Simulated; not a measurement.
# CH5NSSi: one molecule under many settings

How do the results and run time of CH5NSSi respond when the settings are drawn wide?

Method: the settings change from run to run; program: unnamed code, Gaussian basis.

### Step 1. The molecule

The geometry comes from an earlier relaxation with PBE0-D4 in a triple-zeta def2 set; it is a stationary point, not always the lowest conformer.

SMILES `SC1N[SiH2]1`, 9 atoms, charge 0, spin multiplicity 1.

Atoms are counted from 1 here; the program's logs count them from 0.

Bond lengths: S1–C2 1.782 Å, S1–H5 1.348 Å, C2–N3 1.485 Å, C2–Si4 1.838 Å, C2–H6 1.086 Å, N3–Si4 1.723 Å, N3–H7 1.010 Å, Si4–H8 1.478 Å, Si4–H9 1.477 Å. Angles: C2–S1–H5 97.5°, S1–C2–N3 119.8°, S1–C2–Si4 116.4°, S1–C2–H6 113.3°, N3–C2–Si4 61.4°, N3–C2–H6 113.6°, Si4–C2–H6 122.9°, C2–N3–Si4 69.5°, C2–N3–H7 115.6°, Si4–N3–H7 124.8°, C2–Si4–N3 49.1°, C2–Si4–H8 117.1°, C2–Si4–H9 123.8°, N3–Si4–H8 121.3°, N3–Si4–H9 116.6°, H8–Si4–H9 114.0°.

### Step 2. B97M-V/def2-mTZVP

Set apart from the defaults: atoms shaken by 0.15 Å, density fitting with def2-universal-jkfit.

in.yaml

```yaml
crystal:
  periodic: [false, false, false]
  atoms:
    - {symbol: S, position_ang: [-0.947704, 0.161193, -1.681040]}
    - {symbol: C, position_ang: [-0.323607, 0.806950, 0.115980]}
    - {symbol: N, position_ang: [0.882234, 0.202067, 0.177945]}
    - {symbol: Si, position_ang: [0.099972, -1.252714, 1.189699]}
    - {symbol: H, position_ang: [-0.614110, 1.399473, -1.799869]}
    - {symbol: H, position_ang: [-0.721168, 1.256970, 0.706483]}
    - {symbol: H, position_ang: [1.458466, -0.029759, -0.459277]}
    - {symbol: H, position_ang: [-0.058362, -2.217586, 0.286630]}
    - {symbol: H, position_ang: [0.239673, -1.176894, 2.553636]}
basis:
  gaussian: {orbitals: def2-mTZVP, fitting: {mean_field: def2-universal-jkfit}}
hamiltonian: {xc: {name: B97M-V}}
output: {forces: true}
```

Started as:

```console
$ dft run in.yaml --threads 2 --pin off --events-out ev --progress --plain --max-ram 4352MiB
```

Log (excerpt; [...] marks lines left out):

```text
Functional definition: B97M-V
  name "B97M-V"
  cite "Mardirossian & Head-Gordon, J. Chem. Phys. 142, 074111 (2015) doi:10.1063/1.4907719"
  cite "Becke, J. Chem. Phys. 107, 8554 (1997) doi:10.1063/1.475007"
  cite "Vydrov & Van Voorhis, J. Chem. Phys. 133, 244103 (2010) doi:10.1063/1.3521275"
  # Of w^i u^j: cxij and so on, Table III.
[...]
  gx(w, u) = cx00 + cx01*u + cx02*u^2 + (cx10 + cx11*u)*w
  gss(w, u) = css00 + css02*u^2 + css10*w + (css32*w^3 + css42*w^4)*u^2
  gos(w, u) = cos00 + cos01*u + cos03*u^3 + cos10*w + cos32*w^3*u^2
[...]
      + integral(e_c_pw_mod_opposite_spin*gos(b97_w_opposite, b97_u_opposite)) + vv10(b, c)
498 factors; integrals over basis functions are off by at most 4.8e-1 eV
[...]
mean field -21310.44209012 eV, -783.1443020754 hartree, gradient 3.4e-5 eV, S^2 0.000000; 0 other end points of the search recorded, 0 dependent functions left out
[...]
reference -21310.44214897 eV, -783.1443042383 hartree; 24, 24 occupied and 73, 73 virtual orbitals, 498 factors
Total energy: -21310.44214897 eV, -783.1443042383 hartree
Atom 0 at    -0.947704     0.161193    -1.681040 Å, force    -1.392532     0.196332     1.669257 eV/Å
Atom 1 at    -0.323607     0.806950     0.115980 Å, force     8.594657   -14.978666   -14.008711 eV/Å
Atom 2 at     0.882234     0.202067     0.177945 Å, force    -3.437365     0.983629    10.170053 eV/Å
Atom 3 at     0.099972    -1.252714     1.189699 Å, force     0.331175     6.339537    -2.120768 eV/Å
Atom 4 at    -0.614110     1.399473    -1.799869 Å, force     0.366566     1.830088    -1.594272 eV/Å
Atom 5 at    -0.721168     1.256970     0.706483 Å, force    -8.557098     9.912220    11.989404 eV/Å
Atom 6 at     1.458466    -0.029759    -0.459277 Å, force     4.262114    -1.281243    -6.241918 eV/Å
Atom 7 at    -0.058362    -2.217586     0.286630 Å, force    -0.680860    -2.801959    -2.011460 eV/Å
Atom 8 at     0.239673    -1.176894     2.553636 Å, force     0.513342    -0.199938     2.148415 eV/Å
Dipole moment:     0.233431    -0.063478     0.227641 e Å
```

Run time: 7 s. Hardware: 2 threads of Arm Neoverse V1, shared host.

Largest force 22.237 eV/Å, dipole 1.60 D.

### Step 3. r2SCAN50/cc-pVTZ

Options: atoms shaken by 0.08 Å, D3(BJ) with three-body dispersion, relativity set to none, the search for lower states set to off.

in.yaml

```yaml
crystal:
  periodic: [false, false, false]
  atoms:
    - {symbol: S, position_ang: [-1.165018, 0.391125, -1.530416]}
    - {symbol: C, position_ang: [-0.555298, 0.539556, 0.010462]}
    - {symbol: N, position_ang: [1.225093, 0.261431, 0.243881]}
    - {symbol: Si, position_ang: [0.122433, -0.884001, 0.903187]}
    - {symbol: H, position_ang: [-0.688362, 1.448593, -2.076629]}
    - {symbol: H, position_ang: [-0.677070, 1.427245, 0.570989]}
    - {symbol: H, position_ang: [1.734865, 0.141564, -0.694957]}
    - {symbol: H, position_ang: [-0.044021, -2.206871, 0.056655]}
    - {symbol: H, position_ang: [0.082675, -1.229070, 2.354015]}
basis:
  gaussian: {orbitals: cc-pVTZ}
hamiltonian: {xc: {name: r2SCAN50}, dispersion: d3bjatm, pseudopotentials: {relativity: none}}
scf: {lower_state_search: off}
output: {forces: true}
```

The command is unchanged.

Log (excerpt; [...] marks lines left out):

```text
Functional definition: r2SCAN50
  name "r2SCAN50"
  cite "Bursch, Neugebauer, Ehlert & Grimme, J. Chem. Phys. 156, 134105 (2022) doi:10.1063/5.0086040"
  cite "Furness, Kaplan, Ning, Perdew & Sun, J. Phys. Chem. Lett. 11, 8208 (2020) doi:10.1021/acs.jpclett.0c02405"
  cite "Furness, Kaplan, Ning, Perdew & Sun, J. Phys. Chem. Lett. 11, 9248 (2020) doi:10.1021/acs.jpclett.0c03077"
  parent r2scan
[...]
1349 factors; their error is unknown
[...]
mean field -21317.07484314 eV, -783.3880512530 hartree, gradient 9.2e-6 eV, S^2 0.000000; 0 other end points of the search recorded, 0 dependent functions left out
[...]
reference -21317.07484982 eV, -783.3880514985 hartree; 24, 24 occupied and 174, 174 virtual orbitals, 1349 factors
Total energy: -21317.15170598 eV, -783.3908759103 hartree
Atom 0 at    -1.165018     0.391125    -1.530416 Å, force    -1.536035    -1.732443    -1.265090 eV/Å
Atom 1 at    -0.555298     0.539556     0.010462 Å, force     3.401774    -0.204985     2.036956 eV/Å
Atom 2 at     1.225093     0.261431     0.243881 Å, force    -1.323259     0.028110    -1.728497 eV/Å
Atom 3 at     0.122433    -0.884001     0.903187 Å, force     0.783450    -1.946348    -1.516374 eV/Å
Atom 4 at    -0.688362     1.448593    -2.076629 Å, force     0.602236     1.520281    -0.636595 eV/Å
Atom 5 at    -0.677070     1.427245     0.570989 Å, force    -0.286624     0.668947     0.104406 eV/Å
Atom 6 at     1.734865     0.141564    -0.694957 Å, force    -1.628422     0.007131     2.351838 eV/Å
Atom 7 at    -0.044021    -2.206871     0.056655 Å, force     0.018800     1.197681     0.999153 eV/Å
Atom 8 at     0.082675    -1.229070     2.354015 Å, force    -0.031919     0.461626    -0.345799 eV/Å
Dipole moment:    -0.040239     0.044681     0.005695 e Å
Checks for a lower state left out: stability, starts, cluster_reference, orbital_swaps, neighbouring_geometries, increment
```

Wall time 7 s (2 threads of Arm Neoverse V1, shared host); peak memory 0.48 GiB.

Largest force 3.970 eV/Å, dipole 0.29 D.

### Step 4. SPW92/cc-pVTZ-DK

in.yaml

```yaml
crystal:
  periodic: [false, false, false]
  atoms:
    - {symbol: S, position_ang: [-1.119334, 0.385388, -1.555592]}
    - {symbol: C, position_ang: [-0.362097, 0.562856, 0.047678]}
    - {symbol: N, position_ang: [1.081878, 0.262800, 0.217941]}
    - {symbol: Si, position_ang: [0.120042, -0.992947, 0.899903]}
    - {symbol: H, position_ang: [-0.616030, 1.504229, -2.113331]}
    - {symbol: H, position_ang: [-0.687183, 1.452058, 0.580681]}
    - {symbol: H, position_ang: [1.614419, 0.181532, -0.636648]}
    - {symbol: H, position_ang: [-0.115810, -2.259171, 0.174287]}
    - {symbol: H, position_ang: [0.172615, -1.143042, 2.367980]}
basis:
  gaussian: {orbitals: cc-pVTZ-DK}
hamiltonian: {xc: {name: SPW92}}
```

Same command.

Log:

```text
Functional definition: SPW92
  name "SPW92"
  cite "Dirac, Proc. Camb. Phil. Soc. 26, 376 (1930) doi:10.1017/S0305004100016108"
  cite "Slater, Phys. Rev. 81, 385 (1951) doi:10.1103/PhysRev.81.385"
  cite "Perdew & Wang, Phys. Rev. B 45, 13244 (1992) doi:10.1103/PhysRevB.45.13244"
  exchange = slater_x
  correlation = pw_c
1182 factors; their error is unknown
mean field evaluation 1: about -21264.6051 eV, gradient 7.7e1 eV
mean field evaluation 2: about -21148.2691 eV, gradient 1.9e2 eV
mean field evaluation 4: about -21276.2754 eV, gradient 2.4e1 eV
mean field evaluation 8: about -21277.5350 eV, gradient 1.4e-1 eV
mean field evaluation 16: about -21277.4862 eV, gradient 2.4e-4 eV
mean field -21277.48621805 eV, -781.9331961152 hartree, gradient 2.9e-5 eV, S^2 0.000000; 0 other end points of the search recorded, 0 dependent functions left out
reference -21277.48625389 eV, -781.9331974323 hartree; 24, 24 occupied and 174, 174 virtual orbitals, 1182 factors
Total energy: -21277.48625389 eV, -781.9331974323 hartree
Relativity: scalar
```

It took 1.7 s on 2 threads of Arm Neoverse V1, shared host.

### Step 5. PBEsol/x2c-TZVPPall

This run has D3(BJ) dispersion, high accuracy.

in.yaml: that of step 4 with these lines changed.

```diff
@@ -13,3 +13,5 @@
 basis:
-  gaussian: {orbitals: cc-pVTZ-DK}
-hamiltonian: {xc: {name: SPW92}}
+  gaussian: {orbitals: x2c-TZVPPall}
+hamiltonian: {xc: {name: PBEsol}, dispersion: d3bj}
+accuracy: high
+output: {forces: true}
```

The command is unchanged.

Log (excerpt; [...] marks lines left out):

```text
Functional definition: PBEsol
  name "PBEsol"
  cite "Perdew et al., Phys. Rev. Lett. 100, 136406 (2008) doi:10.1103/PhysRevLett.100.136406"
  cite "Perdew, Burke & Ernzerhof, Phys. Rev. Lett. 77, 3865 (1996) doi:10.1103/PhysRevLett.77.3865"
  parent pbesol
[...]
3759 factors; integrals over basis functions are off by at most 4.5e-9 eV
[...]
mean field -21315.07234624 eV, -783.3144608493 hartree, gradient 6.7e-8 eV, S^2 0.000000; 0 other end points of the search recorded, 0 dependent functions left out
[...]
reference -21315.07235001 eV, -783.3144609878 hartree; 24, 24 occupied and 192, 192 virtual orbitals, 3759 factors
Total energy: -21315.15715475 eV, -783.3175775047 hartree
Relativity: scalar
Atom 0 at    -1.119334     0.385388    -1.555592 Å, force    -0.219267    -0.359982     0.013252 eV/Å
Atom 1 at    -0.362097     0.562856     0.047678 Å, force     0.125298    -0.022653    -0.217723 eV/Å
Atom 2 at     1.081878     0.262800     0.217941 Å, force    -0.053237     0.246403     0.345154 eV/Å
Atom 3 at     0.120042    -0.992947     0.899903 Å, force    -0.082741    -0.198255     0.089328 eV/Å
Atom 4 at    -0.616030     1.504229    -2.113331 Å, force     0.137530     0.287866    -0.108535 eV/Å
Atom 5 at    -0.687183     1.452058     0.580681 Å, force    -0.117998     0.263739     0.193334 eV/Å
Atom 6 at     1.614419     0.181532    -0.636648 Å, force     0.244272    -0.049312    -0.400728 eV/Å
Atom 7 at    -0.115810    -2.259171     0.174287 Å, force    -0.055371    -0.165708    -0.130315 eV/Å
Atom 8 at     0.172615    -1.143042     2.367980 Å, force     0.021516    -0.002098     0.216233 eV/Å
Dipole moment:     0.125001    -0.046352     0.039323 e Å
```

Wall time 22 s (2 threads of Arm Neoverse V1, shared host); peak memory 1.1 GiB.

Largest force 0.472 eV/Å, dipole 0.67 D.

### Step 6. wB97/aug-cc-pVTZ

Set apart from the defaults: charge -1, multiplicity 2, density fitting with def2-universal-jkfit, a point charge of -1.00 e beside it.

in.yaml: that of step 5 with these lines changed.

```diff
@@ -13,5 +13,6 @@
 basis:
-  gaussian: {orbitals: x2c-TZVPPall}
-hamiltonian: {xc: {name: PBEsol}, dispersion: d3bj}
-accuracy: high
+  gaussian: {orbitals: aug-cc-pVTZ, fitting: {mean_field: def2-universal-jkfit}, point_charges: [{charge: -1.00, position_ang: [6.428, 0.454, 0.321]}]}
+total_charge: -1
+magnetization: {spin_polarized: true, initial_magnetization: 1}
+hamiltonian: {xc: {name: wB97}}
 output: {forces: true}
```

The command is unchanged.

Log (excerpt; [...] marks lines left out):

```text
Functional definition: wB97
  name "wB97"
  cite "Chai & Head-Gordon, J. Chem. Phys. 128, 084106 (2008) doi:10.1063/1.2834918"
  cite "Becke, J. Chem. Phys. 107, 8554 (1997) doi:10.1063/1.475007"
[...]
  # The coefficients of nought are those of the uniform gas.
[...]
      + integral(e_c_pw_opposite_spin*poly(b97_u_opposite, 1, cos1, cos2, cos3, cos4))
498 factors; integrals over basis functions are off by at most 1.1e0 eV
498 factors; integrals over basis functions are off by at most 1.9e-3 eV
[...]
mean field -21319.07860812 eV, -783.4616882578 hartree, gradient 3.4e-6 eV, S^2 0.750401; 6 other end points of the search recorded, 0 dependent functions left out
[...]
reference -21319.07861025 eV, -783.4616883362 hartree; 25, 24 occupied and 282, 283 virtual orbitals, 498 factors
Total energy: -21319.07861025 eV, -783.4616883362 hartree
Atom 0 at    -1.119334     0.385388    -1.555592 Å, force     0.042685     0.252754    -0.141968 eV/Å
Atom 1 at    -0.362097     0.562856     0.047678 Å, force     0.017887    -0.144588     0.269193 eV/Å
Atom 2 at     1.081878     0.262800     0.217941 Å, force     0.040453     0.053665    -0.351384 eV/Å
Atom 3 at     0.120042    -0.992947     0.899903 Å, force    -0.191828    -0.228006     0.309567 eV/Å
Atom 4 at    -0.616030     1.504229    -2.113331 Å, force    -0.023373    -0.125682     0.013459 eV/Å
Atom 5 at    -0.687183     1.452058     0.580681 Å, force    -0.075177    -0.032183    -0.089216 eV/Å
Atom 6 at     1.614419     0.181532    -0.636648 Å, force     0.089192     0.054028     0.164745 eV/Å
Atom 7 at    -0.115810    -2.259171     0.174287 Å, force     0.000541     0.095286    -0.009706 eV/Å
Atom 8 at     0.172615    -1.143042     2.367980 Å, force    -0.030246     0.042265    -0.113476 eV/Å
Dipole moment:     1.670691     2.623382    -2.413005 e Å
```

Wall time 2.8 min (2 threads of Arm Neoverse V1, shared host); peak memory 1.1 GiB.

Largest force 0.430 eV/Å, ⟨S²⟩ 0.750.

(Continued in part 2 of 2.)
